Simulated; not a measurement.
# Ionisation of Mn: one atom, several choices of functional

Aim: the ionisation energy of Mn ([Ar] 3d5 4s2) to Mn⁺ ([Ar] 3d5 4s1) for each choice of functional, and which comes nearest the tabulated value.

The numbers are computed with a radial shooting solver on a logarithmic mesh, Libxc functionals (non-relativistic Kohn-Sham, spin-polarised, spherical densities, point nucleus; open shells are filled with parallel spins first), except any that are marked as measured or tabulated.

## Step 1: The atom as given

```
element       : manganese (Z = 25)
charge        : 0
electrons     : 25
configuration : [Ar] 3d5 4s2
ion           : Mn⁺, [Ar] 3d5 4s1
choices       : Wu-Cohen GGA; LDA (Slater exchange, Perdew-Zunger correlation); BP86; r2SCAN; RPBE; revTPSS; PW91; MS2 meta-GGA; TASK exchange with Perdew-Wang LDA correlation; revPBE; Tao-Mo meta-GGA
```

Outer shells as boxes (Hund's rule):

Mn
```
[Ar] core
3d [↑ ][↑ ][↑ ][↑ ][↑ ]
4s [↑↓]
```

Mn⁺
```
[Ar] core
3d [↑ ][↑ ][↑ ][↑ ][↑ ]
4s [↑ ]
```

## Step 2: Wu-Cohen GGA: Mn

Input:

```text
Z 25
configuration [Ar] 3d5 4s2
relativity non-relativistic
functional wc,pbe
spin polarised
nucleus point
```

## Step 3: Wu-Cohen GGA: Mn⁺

Input:

```text
Z 25
configuration [Ar] 3d5 4s1
relativity non-relativistic
functional wc,pbe
spin polarised
nucleus point
```

## Step 4: LDA (Slater exchange, Perdew-Zunger correlation): Mn

Input:

```text
Z 25
configuration [Ar] 3d5 4s2
relativity non-relativistic
functional lda,pz
spin polarised
nucleus point
```

## Step 5: LDA (Slater exchange, Perdew-Zunger correlation): Mn⁺

Input:

```text
Z 25
configuration [Ar] 3d5 4s1
relativity non-relativistic
functional lda,pz
spin polarised
nucleus point
```

## Step 6: BP86: Mn

Input:

```text
Z 25
configuration [Ar] 3d5 4s2
relativity non-relativistic
functional b88,p86
spin polarised
nucleus point
```

## Step 7: BP86: Mn⁺

Input:

```text
Z 25
configuration [Ar] 3d5 4s1
relativity non-relativistic
functional b88,p86
spin polarised
nucleus point
```

## Step 8: r2SCAN: Mn

Input:

```text
Z 25
configuration [Ar] 3d5 4s2
relativity non-relativistic
functional r2scan,r2scan
spin polarised
nucleus point
```

## Step 9: r2SCAN: Mn⁺

Input:

```text
Z 25
configuration [Ar] 3d5 4s1
relativity non-relativistic
functional r2scan,r2scan
spin polarised
nucleus point
```

## Step 10: RPBE: Mn

Input:

```text
Z 25
configuration [Ar] 3d5 4s2
relativity non-relativistic
functional rpbe,pbe
spin polarised
nucleus point
```

## Step 11: RPBE: Mn⁺

Input:

```text
Z 25
configuration [Ar] 3d5 4s1
relativity non-relativistic
functional rpbe,pbe
spin polarised
nucleus point
```

## Step 12: revTPSS: Mn

Input:

```text
Z 25
configuration [Ar] 3d5 4s2
relativity non-relativistic
functional revtpss,revtpss
spin polarised
nucleus point
```

## Step 13: revTPSS: Mn⁺

Input:

```text
Z 25
configuration [Ar] 3d5 4s1
relativity non-relativistic
functional revtpss,revtpss
spin polarised
nucleus point
```

## Step 14: PW91: Mn

Input:

```text
Z 25
configuration [Ar] 3d5 4s2
relativity non-relativistic
functional pw91,pw91
spin polarised
nucleus point
```

## Step 15: PW91: Mn⁺

Input:

```text
Z 25
configuration [Ar] 3d5 4s1
relativity non-relativistic
functional pw91,pw91
spin polarised
nucleus point
```

## Step 16: MS2 meta-GGA: Mn

Input:

```text
Z 25
configuration [Ar] 3d5 4s2
relativity non-relativistic
functional ms2,regtpss
spin polarised
nucleus point
```

## Step 17: MS2 meta-GGA: Mn⁺

Input:

```text
Z 25
configuration [Ar] 3d5 4s1
relativity non-relativistic
functional ms2,regtpss
spin polarised
nucleus point
```

## Step 18: TASK exchange with Perdew-Wang LDA correlation: Mn

Input:

```text
Z 25
configuration [Ar] 3d5 4s2
relativity non-relativistic
functional task,pw
spin polarised
nucleus point
```

## Step 19: TASK exchange with Perdew-Wang LDA correlation: Mn⁺

Input:

```text
Z 25
configuration [Ar] 3d5 4s1
relativity non-relativistic
functional task,pw
spin polarised
nucleus point
```

## Step 20: revPBE: Mn

Input:

```text
Z 25
configuration [Ar] 3d5 4s2
relativity non-relativistic
functional pbe_r,pbe
spin polarised
nucleus point
```

## Step 21: revPBE: Mn⁺

Input:

```text
Z 25
configuration [Ar] 3d5 4s1
relativity non-relativistic
functional pbe_r,pbe
spin polarised
nucleus point
```

## Step 22: Tao-Mo meta-GGA: Mn

Input:

```text
Z 25
configuration [Ar] 3d5 4s2
relativity non-relativistic
functional tm,tm
spin polarised
nucleus point
```

## Step 23: Tao-Mo meta-GGA: Mn⁺

Input:

```text
Z 25
configuration [Ar] 3d5 4s1
relativity non-relativistic
functional tm,tm
spin polarised
nucleus point
```

Before running it: what results should come out? Wanted: for each run, functional; E(Mn); Δ-SCF; −ε(HOMO); <r> HOMO; error.

The runs gave:

```
                                      functional  E(Mn) (hartree)  Δ-SCF (eV)  −ε(HOMO) (eV)  <r> HOMO (bohr)  error (eV)
                                    Wu-Cohen GGA      -1150.36373       6.992          4.370            3.319       -0.44
LDA (Slater exchange, Perdew-Zunger correlation)      -1148.62341       7.517          4.628            3.268       +0.08
                                            BP86      -1151.15761       7.379          4.587            3.300       -0.06
                                          r2SCAN      -1150.97600       6.880          4.511            3.428       -0.55
                                            RPBE      -1150.94718       7.151          4.368            3.350       -0.28
                                         revTPSS      -1150.66844       7.042          4.450            3.337       -0.39
                                            PW91      -1151.07227       7.209          4.448            3.317       -0.23
                                    MS2 meta-GGA      -1150.89726       6.999          4.542            3.372       -0.43
  TASK exchange with Perdew-Wang LDA correlation      -1150.51849       6.342          4.380            3.621       -1.09
                                          revPBE      -1150.89434       7.083          4.367            3.341       -0.35
                                 Tao-Mo meta-GGA      -1150.70577       6.980          4.445            3.337       -0.45
```

What this shows: The NIST Atomic Spectra Database lists 7.434 eV (measured). Nearest is BP86 (-0.06 eV off), farthest TASK exchange with Perdew-Wang LDA correlation (-1.09 eV). The ionisation energies span 1.18 eV, the total energies of Mn 69.0 eV: most of the change in the total cancels in the difference. Open shells are spherical and high-spin; term and fine-structure splittings are not resolved.

**Sources of the measured values.**

From NIST Atomic Spectra Database: ionisation energy of Mn 7.43404 eV.

Run times: 22 timed runs behind this took 0.16 to 0.25 s of wall time each (median 0.19 s), on one thread (processor not recorded).
